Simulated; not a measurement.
# CHGe (sextet): correlated methods under varied settings, part 2 of 2

Gaussian basis; the settings change from run to run. Earlier steps stand in the parts before.

## 7. NEVPT2(13,9)/cc-pVDZ

File in.yaml:

```yaml
crystal:
  periodic: [false, false, false]
  atoms:
    - {symbol: Ge, position_ang: [0.000000, 0.014036, 0.310508]}
    - {symbol: C, position_ang: [0.000000, -0.136900, -1.670999]}
    - {symbol: H, position_ang: [0.000000, 0.619772, -2.465821]}
basis:
  gaussian: {orbitals: cc-pVDZ}
magnetization: {spin_polarized: false, initial_magnetization: 5}
correlation: {method: sc_nevpt2, electrons: valence, active_space: {window: {electrons: 13, orbitals: 9}}}
accuracy: high
scf: {lower_state_search: full}
```

Started as:

```
dft run in.yaml --threads 1 --pin off --events-out ev --progress --plain --max-ram 2393MiB
```

The log of the run:

```text
Functional definition: HF
  name "HF"
  cite "Fock, Z. Phys. 61, 126 (1930) doi:10.1007/BF01340294"
  parent pbe
  exchange = exact_x
  correlation = 0
911 factors; integrals over basis functions are off by at most 4.4e-9 eV
mean field evaluation 1: about -57511.6362 eV, gradient 1.0e1 eV
mean field evaluation 2: about -57511.6423 eV, gradient 1.0e1 eV
mean field evaluation 4: about -57513.0457 eV, gradient 1.8e0 eV
mean field evaluation 8: about -57513.1521 eV, gradient 2.0e-1 eV
mean field evaluation 16: about -57449.6370 eV, gradient 7.8e1 eV
mean field evaluation 32: about -57459.2935 eV, gradient 1.2e2 eV
mean field evaluation 64: about -57513.1535 eV, gradient 7.9e-7 eV
mean field evaluation 96: about -57513.1535 eV, gradient 2.3e-8 eV
mean field -57513.15350521 eV, -2113.5694075008 hartree, gradient 5.4e-8 eV, S^2 8.750000; 5 other end points of the search recorded, 0 dependent functions left out
reference -57513.15350521 eV, -2113.5694075008 hartree; 22, 17 occupied and 24, 29 virtual orbitals, 911 factors
state -57513.15858737 eV, -2113.5695942668 hartree
state -57513.15858737 eV, -2113.5695942668 hartree; corrected -57516.59436270 eV, -2113.6958566814 hartree
WARN: 2 active orbitals are nearly empty or full. The corrections depend on them more than the energy does, and are more stable in an active space without them
Total energy: -57516.59436270 eV, -2113.6958566814 hartree
```

Wall time 5.5 s (1 thread of Arm Neoverse V2, shared host).

From the report: 66 determinants; active occupations 2.00, 2.00, 2.00, 2.00, 1.00, 1.00, 1.00, 1.00, 1.00. The report marks this result as in doubt.

## 8. CCSD(T) on UHF/cc-pVDZ

File in.yaml:

```yaml
crystal:
  periodic: [false, false, false]
  atoms:
    - {symbol: Ge, position_ang: [0.000000, 0.014036, 0.310508]}
    - {symbol: C, position_ang: [0.000000, -0.136900, -1.670999]}
    - {symbol: H, position_ang: [0.000000, 0.619772, -2.465821]}
basis:
  gaussian: {orbitals: cc-pVDZ}
magnetization: {spin_polarized: true, initial_magnetization: 5}
correlation: {method: ccsd_t, electrons: outside_noble_gas}
accuracy: high
output: {forces: true}
```

Launched as before.

The log of the run:

```text
Functional definition: HF
  name "HF"
  cite "Fock, Z. Phys. 61, 126 (1930) doi:10.1007/BF01340294"
  parent pbe
  exchange = exact_x
  correlation = 0
911 factors; integrals over basis functions are off by at most 4.4e-9 eV
mean field evaluation 1: about -57512.0738 eV, gradient 8.5e0 eV
mean field evaluation 2: about -57512.0821 eV, gradient 8.5e0 eV
mean field evaluation 4: about -57513.2734 eV, gradient 1.7e0 eV
mean field evaluation 8: about -57513.3772 eV, gradient 2.3e-1 eV
mean field evaluation 16: about -57512.9709 eV, gradient 3.9e0 eV
mean field -57513.37952096 eV, -2113.5777134264 hartree, gradient 3.3e-8 eV, S^2 8.774019; 0 other end points of the search recorded, 0 dependent functions left out
15 core orbitals not correlated: weight in the atoms' cores, before any rotation towards them, 0.999 or more for the frozen orbitals, at most 0.001 for the correlated occupied ones
reference -57513.37952096 eV, -2113.5777134264 hartree; 7, 2 occupied and 24, 29 virtual orbitals, 911 factors
second order -3.13222599 eV of doubles, -0.00000000 eV of singles
cycle   1  -3.64205347 eV  change   -5.1e-1 eV  update   5.7e-2
cycle   2  -3.84417612 eV  change   -2.0e-1 eV  update   2.5e-2
cycle   3  -3.86453608 eV  change   -2.0e-2 eV  update   9.7e-3
cycle   4  -3.86504534 eV  change   -5.1e-4 eV  update   3.2e-3
cycle   5  -3.86612923 eV  change   -1.1e-3 eV  update   1.6e-3
cycle   6  -3.86612480 eV  change    4.4e-6 eV  update   6.7e-4
cycle   7  -3.86618199 eV  change   -5.7e-5 eV  update   2.3e-4
cycle   8  -3.86620723 eV  change   -2.5e-5 eV  update   8.4e-5
cycle   9  -3.86616932 eV  change    3.8e-5 eV  update   3.1e-5
cycle  10  -3.86617389 eV  change   -4.6e-6 eV  update   1.1e-5
cycle  11  -3.86617364 eV  change    2.5e-7 eV  update   4.0e-6
cycle  12  -3.86617359 eV  change    5.5e-8 eV  update   1.7e-6
cycle  13  -3.86617202 eV  change    1.6e-6 eV  update   6.6e-7
cycle  14  -3.86617179 eV  change    2.3e-7 eV  update   1.9e-7
cycle  15  -3.86617187 eV  change   -8.5e-8 eV  update   9.0e-8
cycle  16  -3.86617192 eV  change   -4.4e-8 eV  update   4.7e-8
cycle  17  -3.86617193 eV  change   -8.6e-9 eV  update   2.6e-8
cycle  18  -3.86617193 eV  change   -2.7e-9 eV  update   1.6e-8
cycle  19  -3.86617184 eV  change    8.5e-8 eV  update   5.8e-8
cycle  20  -3.86617182 eV  change    2.8e-8 eV  update   2.1e-8
cycle  21  -3.86617181 eV  change    8.4e-9 eV  update   7.1e-9
cycle  22  -3.86617181 eV  change    2.4e-9 eV  update   2.8e-9
cycle  23  -3.86617180 eV  change   8.9e-10 eV  update  9.9e-10
perturbative correction -0.09573534 eV, -0.0035182090 hartree
the calculation of the forces begins
Total energy: -57517.34142811 eV, -2113.7233108286 hartree
Atom 0 at     0.000000     0.014036     0.310508 Å, force    -0.000000     0.101714     1.276393 eV/Å
Atom 1 at     0.000000    -0.136900    -1.670999 Å, force     0.000000    -0.218323    -1.165657 eV/Å
Atom 2 at     0.000000     0.619772    -2.465821 Å, force    -0.000000     0.116609    -0.110735 eV/Å
Dipole moment:     0.000000     0.112135    -0.110558 e Å
```

Wall time 4.3 s (1 thread of Arm Neoverse V2, shared host).

From the report: ⟨S²⟩ of the determinant 8.774 (pure sextet: 8.75); correlation -3.9619 eV; T1 0.018; largest double amplitude 0.05.

## 9. CCSD on ROHF/6-31G*

File in.yaml:

```yaml
crystal:
  periodic: [false, false, false]
  atoms:
    - {symbol: Ge, position_ang: [0.000000, 0.014036, 0.310508]}
    - {symbol: C, position_ang: [0.000000, -0.136900, -1.670999]}
    - {symbol: H, position_ang: [0.000000, 0.619772, -2.465821]}
basis:
  gaussian: {orbitals: "6-31G*"}
magnetization: {spin_polarized: false, initial_magnetization: 5}
correlation: {method: ccsd, electrons: outside_noble_gas}
scf: {lower_state_search: full}
```

The command is unchanged.

The log of the run:

```text
Functional definition: HF
  name "HF"
  cite "Fock, Z. Phys. 61, 126 (1930) doi:10.1007/BF01340294"
  parent pbe
  exchange = exact_x
  correlation = 0
484 factors; integrals over basis functions are off by at most 6.3e-4 eV
mean field evaluation 1: about -57504.4273 eV, gradient 1.1e1 eV
mean field evaluation 2: about -57504.4457 eV, gradient 1.1e1 eV
mean field evaluation 4: about -57505.9894 eV, gradient 1.9e0 eV
mean field evaluation 8: about -57506.0920 eV, gradient 6.4e-1 eV
mean field evaluation 16: about -57506.1067 eV, gradient 1.4e-6 eV
mean field evaluation 32: about -57455.3613 eV, gradient 1.2e2 eV
mean field evaluation 64: about -57506.1067 eV, gradient 2.2e-5 eV
mean field evaluation 96: about -57506.1067 eV, gradient 2.3e-6 eV
mean field evaluation 128: about -57506.1067 eV, gradient 1.4e-6 eV
mean field -57506.10671811 eV, -2113.3104428513 hartree, gradient 1.4e-6 eV, S^2 8.750000; 5 other end points of the search recorded, 0 dependent functions left out
15 core orbitals not correlated: weight in the atoms' cores, before any rotation towards them, 0.999 or more for the frozen orbitals, at most 0.000 for the correlated occupied ones
reference -57506.10671811 eV, -2113.3104428513 hartree; 7, 2 occupied and 30, 35 virtual orbitals, 484 factors
second order -3.07545611 eV of doubles, -0.10833406 eV of singles
cycle   1  -3.64625870 eV  change   -4.6e-1 eV  update   5.5e-2
cycle   2  -3.83168051 eV  change   -1.9e-1 eV  update   2.6e-2
cycle   3  -3.85654816 eV  change   -2.5e-2 eV  update   1.2e-2
cycle   4  -3.85854530 eV  change   -2.0e-3 eV  update   4.4e-3
cycle   5  -3.85952713 eV  change   -9.8e-4 eV  update   1.8e-3
cycle   6  -3.85929555 eV  change    2.3e-4 eV  update   6.0e-4
cycle   7  -3.85940466 eV  change   -1.1e-4 eV  update   2.3e-4
cycle   8  -3.85940310 eV  change    1.6e-6 eV  update   8.3e-5
cycle   9  -3.85938321 eV  change    2.0e-5 eV  update   2.7e-5
cycle  10  -3.85938963 eV  change   -6.4e-6 eV  update   1.1e-5
Total energy: -57509.96610774 eV, -2113.4522728042 hartree
```

It took 1.6 s on 1 thread of Arm Neoverse V2, shared host.

From the report: correlation -3.8594 eV; T1 0.027; largest double amplitude 0.05.

## 10. CCSD(T)/6-31G*

File in.yaml:

```yaml
crystal:
  periodic: [false, false, false]
  atoms:
    - {symbol: Ge, position_ang: [0.000000, 0.014036, 0.310508]}
    - {symbol: C, position_ang: [0.000000, -0.136900, -1.670999]}
    - {symbol: H, position_ang: [0.000000, 0.619772, -2.465821]}
basis:
  gaussian: {orbitals: "6-31G*"}
magnetization: {spin_polarized: true, initial_magnetization: 5}
hamiltonian: {xc: {name: r2SCAN}}
correlation: {method: ccsd_t, electrons: valence, diis_vectors: 12}
accuracy: high
```

Same command.

The log of the run:

```text
Functional definition: r2SCAN
  name "r2SCAN"
  cite "Furness, Kaplan, Ning, Perdew & Sun, J. Phys. Chem. Lett. 11, 8208 (2020) doi:10.1021/acs.jpclett.0c02405"
  cite "Furness, Kaplan, Ning, Perdew & Sun, J. Phys. Chem. Lett. 11, 9248 (2020) doi:10.1021/acs.jpclett.0c03077"
  parent r2scan
  parameter k0 = 0.174
  parameter k1 = 0.065
  parameter a1 = 4.9479
  exchange = r2scan_x(k0 = k0, k1 = k1, a1 = a1)
  correlation = r2scan_c
916 factors; integrals over basis functions are off by at most 4.8e-9 eV
mean field evaluation 1: about -57553.5693 eV, gradient 1.3e1 eV
mean field evaluation 2: about -57553.5705 eV, gradient 1.3e1 eV
mean field evaluation 4: about -57554.4260 eV, gradient 2.9e0 eV
mean field evaluation 8: about -57554.4811 eV, gradient 6.8e-2 eV
mean field evaluation 16: about -57554.4811 eV, gradient 2.0e-5 eV
mean field -57554.48109971 eV, -2115.0881685857 hartree, gradient 9.6e-8 eV, S^2 8.761295; 0 other end points of the search recorded, 0 dependent functions left out
10 core orbitals not correlated: weight in the atoms' cores, before any rotation towards them, 1.000 or more for the frozen orbitals, at most 0.000 for the correlated occupied ones
reference -57505.83369431 eV, -2113.3004094117 hartree; 12, 7 occupied and 30, 35 virtual orbitals, 916 factors
second order -8.09244159 eV of doubles, -0.34914275 eV of singles
cycle   1  -8.00392584 eV  change    4.3e-1 eV  update   6.8e-2
cycle   2  -8.30271204 eV  change   -3.0e-1 eV  update   2.3e-2
cycle   3  -8.34427644 eV  change   -4.2e-2 eV  update   1.0e-2
cycle   4  -8.34448707 eV  change   -2.1e-4 eV  update   3.7e-3
cycle   5  -8.34686923 eV  change   -2.4e-3 eV  update   1.3e-3
cycle   6  -8.34684405 eV  change    2.5e-5 eV  update   5.4e-4
cycle   7  -8.34671034 eV  change    1.3e-4 eV  update   2.2e-4
cycle   8  -8.34687543 eV  change   -1.7e-4 eV  update   9.6e-5
cycle   9  -8.34688135 eV  change   -5.9e-6 eV  update   3.8e-5
cycle  10  -8.34686373 eV  change    1.8e-5 eV  update   1.5e-5
cycle  11  -8.34686926 eV  change   -5.5e-6 eV  update   5.4e-6
cycle  12  -8.34686870 eV  change    5.6e-7 eV  update   2.0e-6
cycle  13  -8.34686748 eV  change    1.2e-6 eV  update   7.6e-7
cycle  14  -8.34686784 eV  change   -3.6e-7 eV  update   2.7e-7
cycle  15  -8.34686779 eV  change    4.3e-8 eV  update   1.1e-7
cycle  16  -8.34686775 eV  change    4.1e-8 eV  update   4.3e-8
cycle  17  -8.34686776 eV  change   -5.5e-9 eV  update   2.3e-8
cycle  18  -8.34686776 eV  change  -9.5e-10 eV  update   6.7e-8
cycle  19  -8.34686774 eV  change    1.9e-8 eV  update   2.3e-8
cycle  20  -8.34686775 eV  change   -8.0e-9 eV  update   7.7e-9
cycle  21  -8.34686774 eV  change    3.2e-9 eV  update   3.3e-9
cycle  22  -8.34686774 eV  change  -8.0e-10 eV  update   1.2e-9
perturbative correction -0.19356465 eV, -0.0071133696 hartree
Total energy: -57514.37412670 eV, -2113.6142645132 hartree
```

Wall time 10 s (1 thread of Arm Neoverse V2, shared host).

From the report: ⟨S²⟩ of the determinant 8.761 (pure sextet: 8.75); correlation -8.5404 eV; T1 0.013; largest double amplitude 0.05. The orbitals are Kohn-Sham ones, so correlation energy and T1 don't compare with those on Hartree-Fock orbitals.

## 11. The runs in one table

 † marks a result that the program doubts.

```csv
level,correlated,functions,energy (eV),time
BCCD on ROHF/cc-pVDZ,outside noble gas,46,-57517.2193,2 s
HF/def2-SVP,,51,-57505.9525,0.39 s
BCCD(T) on ROHF/def2-SVPD,outside noble gas,66,-57510.3339,1.8 s
"MRCISD+Q(relaxed)(7,6)/cc-pVDZ †",outside noble gas,46,-57517.3295,1.9 s
"NEVPT4(SD)(7,7)/cc-pVDZ (excited root 3 of an average)",outside noble gas,46,-57512.3056,2.5 s
"NEVPT2(13,9)/cc-pVDZ †",valence,46,-57516.5944,5.5 s
CCSD(T) on UHF/cc-pVDZ,outside noble gas,46,-57517.3414,4.3 s
CCSD on ROHF/6-31G*,outside noble gas,52,-57509.9661,1.6 s
CCSD(T)/6-31G* (on r2SCAN orbitals),valence,52,-57514.3741,10 s
```

## 12. Outcome

What follows sums up all 2 parts.

| quantity | value |
| --- | --- |
| runs | 9 |
| quickest | HF/def2-SVP, 0.39 s |
| slowest | CCSD(T)/6-31G* (on r2SCAN orbitals), 10 s |

**Reading.** Total energies in different bases, with other cores or another treatment of relativity can't be set against each other. CCSD(T)/6-31G* (on r2SCAN orbitals) took 26 times as long as HF/def2-SVP; the jobs differ in more than the method.
